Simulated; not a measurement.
# Bi2Te2Se: properties at the relaxed cell

Aim: for Bi2Te2Se, repeat the electronic structure at other levels of theory.

Program: an electronic-structure code. Level of theory: DFT PBE, scalar-relativistic, plane waves, PAW. These are calculated values, not measurements.

1 further run of the same task is left out (set aside as unsound or not needed).

### Step 1. The starting structure

It takes space group R-3m (No. 166, trigonal). Conventional cell: a = 4.351 Å, b = 4.351 Å, c = 31.863 Å, α = 90.00°, β = 90.00°, γ = 120.00°. Around Bi (site symmetry 3m) lie 3 Te at 3.07 Å and 3 Se at 3.13 Å. Te (site symmetry 3m) has 3 Bi at 3.07 Å as nearest neighbours. Se (site symmetry -3m) is surrounded by 6 Bi at 3.13 Å.

Structure file:

```cif
data_structure
_symmetry_space_group_name_H-M 'P 1'
_symmetry_Int_Tables_number 1
_cell_length_a 10.9141
_cell_length_b 10.9141
_cell_length_c 10.9141
_cell_angle_alpha 22.994
_cell_angle_beta 22.994
_cell_angle_gamma 22.994
_cell_volume 174.11
loop_
_atom_site_label
_atom_site_type_symbol
_atom_site_fract_x
_atom_site_fract_y
_atom_site_fract_z
_atom_site_occupancy
Bi1 Bi 0.60814 0.60814 0.60814 1
Bi2 Bi 0.39186 0.39186 0.39186 1
Te1 Te 0.21942 0.21942 0.21942 1
Te2 Te 0.78058 0.78058 0.78058 1
Se1 Se 0.00000 0.00000 0.00000 1
```

It goes back to an entry of the Materials Project.

It is the result of an earlier relaxation at this level (volume 34.82 Å³/atom; gap on the mesh: 0.46 eV).

### Step 2. Level of theory: r2SCAN

input.yaml reads:

```yaml
crystal:
  lattice:
    - [2.1753428937, 1.2559348053, 10.6210745054]
    - [-2.1753428937, 1.2559348053, 10.6210745054]
    - [0.0, -2.5118696106, 10.6210745054]
  atoms:
    - { symbol: Bi, position: [0.608144529, 0.608144529, 0.608144529] }
    - { symbol: Bi, position: [0.391855471, 0.391855471, 0.391855471] }
    - { symbol: Te, position: [0.2194160315, 0.2194160315, 0.2194160315] }
    - { symbol: Te, position: [0.7805839685, 0.7805839685, 0.7805839685] }
    - { symbol: Se, position: [0.0, 0.0, 0.0] }
basis:
  ecutwfc: 500
kpoints:
  mp_grid: { grid: [9, 9, 9] }
  band_path:
    path:
      - [[0.0, 0.0, 0.0], [0.5, 0.5, 0.5], [0.8240114, 0.1759886, 0.5]]
      - [[0.5, -0.1759886, 0.1759886], [0.5, 0.0, 0.0], [0.0, 0.0, 0.0], [0.3379943, -0.3379943, 0.0]]
      - [[0.6620057, 0.0, 0.3379943], [0.5, 0.0, 0.5], [0.0, 0.0, 0.0]]
    npoints: 14
hamiltonian:
  xc: r2scan
scf:
  occupations: { method: gaussian, width: 0.02 }
  n_extra_bands: 12
output:
  forces: true
  stress: true
  eigenvalues: true
  populations: true
  dos: { projected: true, de: 0.02, nscf_kmesh: { grid: [14, 14, 14] } }
  bader: true
  write_density: true
  write_potential: true
  elf: true
  volumetric_format: npy
```

The run is started by

```
dft run input.yaml --threads 4 --pin off --max-ram 10240MiB --backend cpu --events-out ev --progress --plain --runs-dir out
```

The log of the run:

```text
Warning: RAYON_NUM_THREADS=4 ignored (pool sized by the plan → 4); use --threads N
basis.fft_grid_basis auto: the FFT boxes are laid along the combinations [[1, -1, 0], [0, 1, 0], [0, -1, 1]] of the cell's own vectors, 4.351, 10.914 and 4.351 Å long. The dense box has 32×80×32 points. Along the cell's own vectors, as sized, it would have 80×80×80, 6.25 times as many. Of the 12 symmetry operations that the crystal satisfies within crystal.symmetry.tolerance (time reversal apart; of a slab, those that keep its plane) the dense box along the cell's own vectors carries 12, and the one as laid loses 8 of those. basis.fft_grid_basis: typed keeps the cell's own vectors: state it where this run's energies or levels are differenced outside the engine with another run's, or held beside a run that keeps those vectors. Those combinations have planes normal to reciprocal vector 3, as the cell's own vectors have. Each planar average written beside output.write_density, output.write_potential has a row for each plane of the box: 32. The volumetric files lie along those combinations, not along the cell's own vectors: a cube or XSF file states them, and fields.json those of NumPy files.
scf.n_extra_bands = 12 over 39 filled bands (N_el = 78.0): the run solves 51 bands
Engine: dft, x86_64-unknown-linux-gnu
Pseudopotentials: kind: paw
Pseudopotential: Bi, paw, valence charge 15, recommended cutoff 500 eV (meta_gga), Bi.paw
Pseudopotential: Te, paw, valence charge 16, recommended cutoff 500 eV (meta_gga), Te.paw
Pseudopotential: Se, paw, valence charge 16, recommended cutoff 500 eV (meta_gga), Se.paw
Functional definition: r2SCAN
  parameter k0 = 0.174
  parameter k1 = 0.065
  parameter a1 = 4.9479
  exchange = r2scan_x(k0 = k0, k1 = k1, a1 = a1)
  correlation = r2scan_c
Crystal: 5 atoms, lattice volume = 174.106 Å³
Basis set: ecut = 500 eV, 4407 PW (Γ), FFT grids on a1−a2, a2, −a2+a3, exchange–correlation on 128×320×128 points (64 copies of the dense FFT grid, shifted against one another)
Bands: 51, of which v1, the nominal top of the filled ones, is band 39 counted from 1 (38 counted from 0)
Symmetry: 12 space group operations
Space group: R-3m (ITA 166), of the structure as read, at distance tolerance 5.6e-5 Å
k-points: 85 of 729
Non-local potential: Bi, projectors of the file, l = 0: 2, l = 1: 2, l = 2: 2, l = 3: 2
Non-local potential: Te, projectors of the file, l = 0: 2, l = 1: 2, l = 2: 2, l = 3: 2
Non-local potential: Se, projectors of the file, l = 0: 2, l = 1: 2, l = 2: 3, l = 3: 1
PAW form: soft (Blöchl's): semilocal exchange-correlation on the pseudo side does not see the compensation charge
PAW frozen core: Bi, regenerated for the run's functional (the file was generated under x = pbe(κ = 0.804, μ = 0.2195149727645171), c = pbe(β = 0.06672455060314922))
PAW frozen core: Te, regenerated for the run's functional (the file was generated under x = pbe(κ = 0.804, μ = 0.2195149727645171), c = pbe(β = 0.06672455060314922))
PAW frozen core: Se, regenerated for the run's functional (the file was generated under x = pbe(κ = 0.804, μ = 0.2195149727645171), c = pbe(β = 0.06672455060314922))
PAW one-centre angular grid: Bi, 590 points (default); XC on 160 Gauss nodes
PAW one-centre angular grid: Te, 590 points (default); XC on 160 Gauss nodes
PAW one-centre angular grid: Se, 590 points (default); XC on 160 Gauss nodes
Initial density: superposition of atomic densities (neutral atoms: chi_scale 0, normalization atom), corrected by the library's trained network
Initial wavefunctions: pseudopotential atomic-orbital guess
Functional: x = r2scan, c = r2scan; τ floored in thin density (d = 2e-4 eV/Å³)
SCF iter   1: F=—  HF=-44291.580718 eV  |F-HF|=—  |Δ(HF+E_count)|=         —  Δρ=3.70e-3  dr2=3.45e-2  dr2_τ=8.29e-3  ethr=1.77e-3  ⟨swp⟩=8.4  Hψ=20199  notcnv=0  defer=67
preconditioner: auto → Resta (q_TF=auto, 2.387 Å⁻¹)  ε∞=3.0  [insulator: Δε(μ)=0.716 eV  Ē_g=10.531 eV  σ=0.020 eV  W_gap=1.00  n_scr=44 (ndim 8)  ℏωp=14.9 eV  f_vac=0.053  D(μ)=0.00/eV (n_scr^D=0)  ε∞_Penn≈3.0]
SCF iter   2: F=—  HF=-44291.588817 eV  |F-HF|=—  |Δ(HF+E_count)|=   8.10e-3  Δρ=1.84e-3  dr2=5.40e-3  dr2_τ=2.72e-4  ethr=4.43e-5  ⟨swp⟩=3.0  Hψ=9345  notcnv=0  defer=432
SCF iter   3: F=—  HF=-44291.589825 eV  |F-HF|=—  |Δ(HF+E_count)|=   1.01e-3  Δρ=6.45e-4  dr2=7.22e-4  dr2_τ=2.92e-5  ethr=6.93e-6  ⟨swp⟩=2.9  Hψ=7800  notcnv=0  defer=432
SCF iter   4: F=—  HF=-44291.590038 eV  |F-HF|=—  |Δ(HF+E_count)|=   2.13e-4  Δρ=2.46e-4  dr2=3.38e-4  dr2_τ=3.38e-6  ethr=9.26e-7  ⟨swp⟩=2.0  Hψ=7366  notcnv=0  defer=432
SCF iter   5: F=—  HF=-44291.590042 eV  |F-HF|=—  |Δ(HF+E_count)|=   4.39e-6  Δρ=1.08e-4  dr2=9.86e-5  dr2_τ=4.58e-7  ethr=4.34e-7  ⟨swp⟩=1.8  Hψ=4328  notcnv=0  defer=432
SCF iter   6: F=—  HF=-44291.590091 eV  |F-HF|=—  |Δ(HF+E_count)|=   4.86e-5  Δρ=4.09e-5  dr2=9.78e-6  dr2_τ=5.61e-8  ethr=1.26e-7  ⟨swp⟩=1.2  Hψ=3919  notcnv=0  defer=432
SCF iter   7: F=—  HF=-44291.590092 eV  |F-HF|=—  |Δ(HF+E_count)|=   9.11e-7  Δρ=9.29e-6  dr2=2.57e-7  dr2_τ=5.48e-9  ethr=1.25e-8  ⟨swp⟩=1.8  Hψ=4209  notcnv=0  defer=432
SCF iter   8: F=-44291.590092 eV  HF=-44291.590092 eV  |F-HF|=1.02e-9  |Δ(HF+E_count)|=   1.06e-7  Δρ=1.51e-6  dr2=4.15e-9  dr2_τ=9.29e-11  ethr=1.28e-10  ⟨swp⟩=18.2  Hψ=38339  notcnv=0
SCF 1 converged in 8 iterations: F = -44291.590092 eV  dr2 = 4.15e-9
NSCF: frozen V_eff on 101 k-points
NSCF: frozen V_eff on 288 k-points
SCF converged after 8 iterations
Free energy (F): -44291.590092 eV
Harris-Foulkes:  -44291.590092 eV  (|F-HF|=1.02e-9)
Internal energy: -44291.590092 eV  (E = F + TS)
E sigma→0 (E₀):  -44291.590092 eV
Fermi energy:    7.934967 eV
--- Per-component energies (eV) ---
  E_band       = -1251.789416
  E_kinetic    = 1076.672287
  E_local      = -9085.115437  (includes V_loc(G=0)·N_el)
  E_nonlocal   = -90.393575
  E_hartree    = 4307.398858
  E_xc         = -609.998570
  E_vxc        = -641.085799  (∫ρ·V_xc dr)
  E_paw        = -32674.399136  (= ΣΔE_a)
  E_vpaw       = -1167.005972  (= ΣTr[D̂ρ^β])
  E_aug_tail   = -0.000840  (compensation charges beyond the density's cutoff)
  E_vtau       = 40.343768  (kinetic-family band-sum trace: ∫τ·v_τ [+ j·A + Jᵃ·Aᵃ] dr)
  E_ewald      = -7216.309714
  E_core_change = 0.556035  (= ΣΔE_core)
  E_smearing   = -0.000000  (= −TS)
  E_closure    = 0.000000  (closes the sum)
  Σ components = -44291.590092   (vs F -44291.590092, Δ=0.00e0)
--- Forces (eV/Å), atoms counted from 1 ---
  atom   1  Bi     0.00000000    -0.00000000    -0.10135806
  atom   2  Bi     0.00000000     0.00000000     0.10135806
  atom   3  Te     0.00000000    -0.00000000     0.16968859
  atom   4  Te     0.00000000     0.00000000    -0.16968859
  atom   5  Se     0.00000000     0.00000000     0.00000000
  max |Σ_I F_I| component: 2.52e-29 eV/Å
--- Stress (GPa, compression-positive) ---
       -0.837834       0.000000       0.000000
        0.000000      -0.837834       0.000000
        0.000000       0.000000      -0.830765
  P = ⅓ Tr σ = -0.8355 GPa (-8.355 kbar)
--- Band table (eV; the first three rows and the last of 85) ---
  k-point 0: bands = ["-40.2146", "-40.2129", "-40.2129", "-40.1998", "-40.1998", "-29.4633", "-29.4633", "-29.4629", "-29.4629", "-29.4530", "-29.4530", "-29.4526", "-29.4526", "-29.4475", "-29.4473", "-16.1108", "-16.1108", "-16.1086", "-16.1086", "-16.1010", "-16.0994", "-16.0973", "-16.0973", "-16.0937", "-16.0937", "-6.3631", "-5.1413", "-4.2988", "-1.2826", "-0.8334", "5.7590", "5.7590", "5.7655", "5.8343", "6.4797", "6.4797", "6.8787", "6.8787", "7.5755", "8.2944", "9.0809", "9.0809", "10.0031", "10.2668", "10.2668", "13.9698", "14.5416", "14.6827", "14.6827", "14.7811", "15.4610"]
  k-point 1: bands = ["-40.2146", "-40.2129", "-40.2129", "-40.1998", "-40.1998", "-29.4633", "-29.4632", "-29.4629", "-29.4628", "-29.4531", "-29.4531", "-29.4526", "-29.4526", "-29.4474", "-29.4472", "-16.1118", "-16.1093", "-16.1091", "-16.1069", "-16.1002", "-16.0991", "-16.0977", "-16.0977", "-16.0946", "-16.0937", "-6.2646", "-5.0372", "-4.2372", "-1.3445", "-0.9652", "4.9999", "5.2653", "5.5030", "5.8884", "6.4304", "6.4941", "6.7372", "6.7500", "7.2193", "8.9621", "9.3955", "9.5568", "9.9919", "10.3351", "10.4898", "13.5826", "13.9762", "14.7965", "14.8075", "15.0293", "15.5786"]
  k-point 2: bands = ["-40.2146", "-40.2129", "-40.2129", "-40.1998", "-40.1998", "-29.4633", "-29.4630", "-29.4628", "-29.4624", "-29.4532", "-29.4531", "-29.4528", "-29.4525", "-29.4471", "-29.4469", "-16.1151", "-16.1117", "-16.1051", "-16.1030", "-16.1018", "-16.0986", "-16.0980", "-16.0961", "-16.0945", "-16.0934", "-5.9820", "-4.7382", "-4.0738", "-1.6091", "-1.3012", "4.0896", "4.6937", "4.9387", "5.0576", "5.9935", "6.3352", "6.6165", "6.7512", "7.1779", "9.0101", "9.7776", "9.9842", "10.4280", "10.6671", "11.4419", "12.7300", "14.0584", "14.8320", "15.3035", "15.3896", "15.5008"]
  k-point 84: bands = ["-40.2146", "-40.2129", "-40.2129", "-40.1998", "-40.1998", "-29.4633", "-29.4632", "-29.4629", "-29.4628", "-29.4531", "-29.4531", "-29.4526", "-29.4526", "-29.4474", "-29.4472", "-16.1118", "-16.1093", "-16.1091", "-16.1069", "-16.1002", "-16.0992", "-16.0977", "-16.0977", "-16.0946", "-16.0937", "-6.2517", "-5.1256", "-4.1036", "-1.6525", "-0.6982", "5.0629", "5.3212", "5.5201", "5.7564", "6.0814", "6.3123", "6.8765", "7.1644", "7.3393", "8.8353", "9.2930", "9.3289", "10.1556", "10.3705", "10.6237", "13.6128", "14.0696", "14.5538", "14.7305", "15.0563", "15.4720"]
--- Löwdin populations: 5 sites ---
  site symbol       q [e]
     0     Bi     14.4598
     1     Bi     14.4598
     2     Te     16.1735
     3     Te     16.1735
     4     Se     16.5546
  spilling = 0.002292 (of n_electrons = 78.000000)
--- Bader charges: 5 sites ---
  site symbol  charge [e]  shift [e]
     0     Bi      0.8941     0.0000
     1     Bi      0.8941     0.0000
     2     Te     -0.4509     0.0000
     3     Te     -0.4509     0.0000
     4     Se     -0.8863     0.0000
  estimated error of the sums over rays = 5.6e-4 e
```

Wall time 50 s (4 threads of Intel Xeon Platinum 8559C (Emerald Rapids), shared host); peak memory 2.2 GiB.

Site by site:

```tsv
atom	Löwdin electrons	Bader charge (e)	Bader volume (Å³)
Bi1	14.46	+0.89	26.8
Bi2	14.46	+0.89	26.8
Te3	16.17	-0.45	44.4
Te4	16.17	-0.45	44.4
Se5	16.55	-0.89	31.7
```

The Löwdin counts miss 0.18 of the 78 electrons, which the atomic orbitals do not span, so they are no charges.

bands.tsv at the labelled points (eV, zero at the valence-band top; the bands nearest the gap):

```tsv
point	band 36	band 37	band 38	band 39	band 40	band 41	band 42	band 43
Γ	-1.10	-0.70	-0.70	0.00	0.72	1.50	1.50	2.43
T	-1.01	-0.81	-0.81	-0.48	1.04	1.66	1.66	2.33
H2	-2.33	-1.51	-0.79	-0.58	1.83	2.53	3.09	3.69
H0	-2.33	-1.51	-0.79	-0.58	1.83	2.53	3.09	3.69
L	-2.25	-1.62	-0.91	-0.56	1.34	2.15	3.09	3.37
Γ	-1.10	-0.70	-0.70	0.00	0.72	1.50	1.50	2.43
S0	-2.50	-1.48	-0.85	-0.58	1.84	2.75	2.84	3.88
S2	-2.50	-1.48	-0.85	-0.58	1.84	2.75	2.84	3.88
F	-1.77	-1.36	-1.13	-0.96	1.89	1.96	2.56	3.22
Γ	-1.10	-0.70	-0.70	0.00	0.72	1.50	1.50	2.43
```

Highest filled and lowest empty level along the path:

```
distance (1/Å)  highest filled (eV)  lowest empty (eV)
          0.00                 0.00               0.72
          0.08                -0.09               0.79
          0.17                -0.28               0.93
          0.25                -0.45               1.03
          0.43                -0.27               1.27
          0.70                -0.55               1.88
          0.96                -0.76               2.11
          1.23                -0.58               1.83
          1.34                -0.84               2.13
          1.49                -0.84               2.52
          1.63                -0.61               1.72
          1.80                -0.56               1.35
          2.04                -0.50               1.41
          2.28                -0.49               1.53
          2.52                -0.03               0.85
          2.79                -0.25               1.31
          3.07                -0.41               1.74
          3.35                -0.48               2.04
          3.56                -0.58               1.84
          3.69                -0.52               1.74
          3.82                -0.50               1.83
          3.96                -0.91               1.89
          4.15                -1.03               1.91
          4.39                -0.71               1.84
          4.64                -0.46               1.46
          4.88                 0.00               0.72
```

Counts of states by energy window (eV from the valence-band top), total and by projection:

```
from  to  total  Bi 6p  Te 5p  Se 4p
  -8  -7   0.00   0.00   0.00   0.00
  -7  -6   0.00   0.00   0.00   0.00
  -6  -5   0.00   0.00   0.00   0.00
  -5  -4   1.54   0.66   0.36   0.48
  -4  -3   3.70   1.35   1.22   1.00
  -3  -2   4.63   1.44   2.12   0.87
  -2  -1   4.20   0.71   2.33   0.98
  -1   0   3.92   0.19   2.25   1.16
   0   1   0.01   0.00   0.00   0.00
   1   2   2.20   1.28   0.67   0.03
   2   3   4.34   2.45   1.40   0.16
   3   4   3.70   1.99   0.76   0.65
   4   5   2.42   0.84   0.38   0.38
   5   6   1.34   0.03   0.02   0.01
```

Below -8 eV lie 60 or so more states.

The maps below are laid out on this run's own conventional cell (a, b, c = 4.351, 4.351, 31.863 Å).

Density in a lattice plane of the grid's cell (edges 4.35 and 31.86 Å, at 0.000 of the third edge), which holds Bi and Te and Se.

Ten even steps from ' ' (0.01 e/Å³) to '@' (45.31 e/Å³):
```
            
            
            
            
            
            
            
..          
            
            
            
..          
            
            
            
            
            
            
            
@@          
```
Columns run along the first of these edges and rows up along the second, over one cell in 6 and 20 even steps from the bottom left corner. Atoms in the plane (fractional): Bi at (0.00, 0.61), Bi at (0.00, 0.39), Te at (0.00, 0.22), Te at (0.00, 0.78), Se at (0.00, 0.00).

ELF in the same plane.

Ten even steps from '0' (0.00) to '9' (0.76):
```
522422
017971
003730
377077
575257
002320
524842
053235
028882
000000
028882
053235
524842
002320
575257
377077
003730
017971
522422
197079
```
Columns run along the first of these edges and rows up along the second, over one cell in 6 and 20 even steps from the bottom left corner. Atoms in the plane (fractional): Bi at (0.00, 0.61), Bi at (0.00, 0.39), Te at (0.00, 0.22), Te at (0.00, 0.78), Se at (0.00, 0.00).

Both are smooth fields of the valence electrons: close to the nuclei they are not physical.

The highest ELF values outside the cores: 0.80 in the shell around Se, 0.9 Å from Se; 0.78 beside Te, off the lines to its neighbours, 1.4 Å from Te; 0.69 on the Te–Bi line, 1.3 Å from Te.

### Step 3. Band edges anywhere in the zone (r2SCAN)

input.yaml reads:

```yaml
crystal:
  lattice:
    - [2.1753428937, 1.2559348053, 10.6210745054]
    - [-2.1753428937, 1.2559348053, 10.6210745054]
    - [0.0, -2.5118696106, 10.6210745054]
  atoms:
    - { symbol: Bi, position: [0.608144529, 0.608144529, 0.608144529] }
    - { symbol: Bi, position: [0.391855471, 0.391855471, 0.391855471] }
    - { symbol: Te, position: [0.2194160315, 0.2194160315, 0.2194160315] }
    - { symbol: Te, position: [0.7805839685, 0.7805839685, 0.7805839685] }
    - { symbol: Se, position: [0.0, 0.0, 0.0] }
basis:
  ecutwfc: 500
kpoints:
  mp_grid: { grid: [9, 9, 9] }
  band_path: { path: [VBM, CBM], npoints: 2 }
hamiltonian:
  xc: r2scan
scf:
  occupations: { method: gaussian, width: 0.02 }
output:
  forces: false
  stress: false
  eigenvalues: true
checkpoint:
  read: start.run
  write: ck
  compress: false
  write_wavefunctions: false
  write_every: 100000
```

The run is started by

```
dft run input.yaml --threads 4 --pin off --max-ram 10240MiB --backend cpu --events-out ev --progress --plain --runs-dir out
```

The log of the run (excerpt; [...] marks lines left out):

```text
Warning: checkpoint.read: basis.fft_grid_basis: the saved state records [[1, -1, 0], [0, 1, 0], [0, -1, 1]]; without it this run's FFT boxes would lie on [[1, 0, -1], [0, 1, -1], [0, 0, 1]]; this run lays them on the saved basis, on which the saved density and orbitals are stored
Warning: RAYON_NUM_THREADS=4 ignored (pool sized by the plan → 4); use --threads N
[...]
[... 3 set-up lines as earlier in the session ...]
[...]
NSCF: frozen V_eff on 32 k-points
NSCF: frozen V_eff on 32 k-points
NSCF: frozen V_eff on 32 k-points
NSCF: frozen V_eff on 32 k-points
NSCF: frozen V_eff on 10 k-points
NSCF: frozen V_eff on 32 k-points
NSCF: frozen V_eff on 16 k-points
NSCF: frozen V_eff on 8 k-points
NSCF: frozen V_eff on 7 k-points
NSCF: frozen V_eff on 7 k-points
NSCF: frozen V_eff on 1 k-points
NSCF: frozen V_eff on 3 k-points
SCF converged after 3 iterations
Free energy (F): -44291.590092 eV
[...]
E sigma→0 (E₀):  -44291.590092 eV
Fermi energy:    7.934972 eV
[...]
--- Band table (eV; the first three rows and the last of 85) ---
[...]
```

Run time: 16 s. Hardware: 4 threads of Intel Xeon Platinum 8559C (Emerald Rapids), shared host; peak memory 1.3 GiB.

start.run is the saved state of the run that this one goes on from.

(Continued in part 2 of 4.)
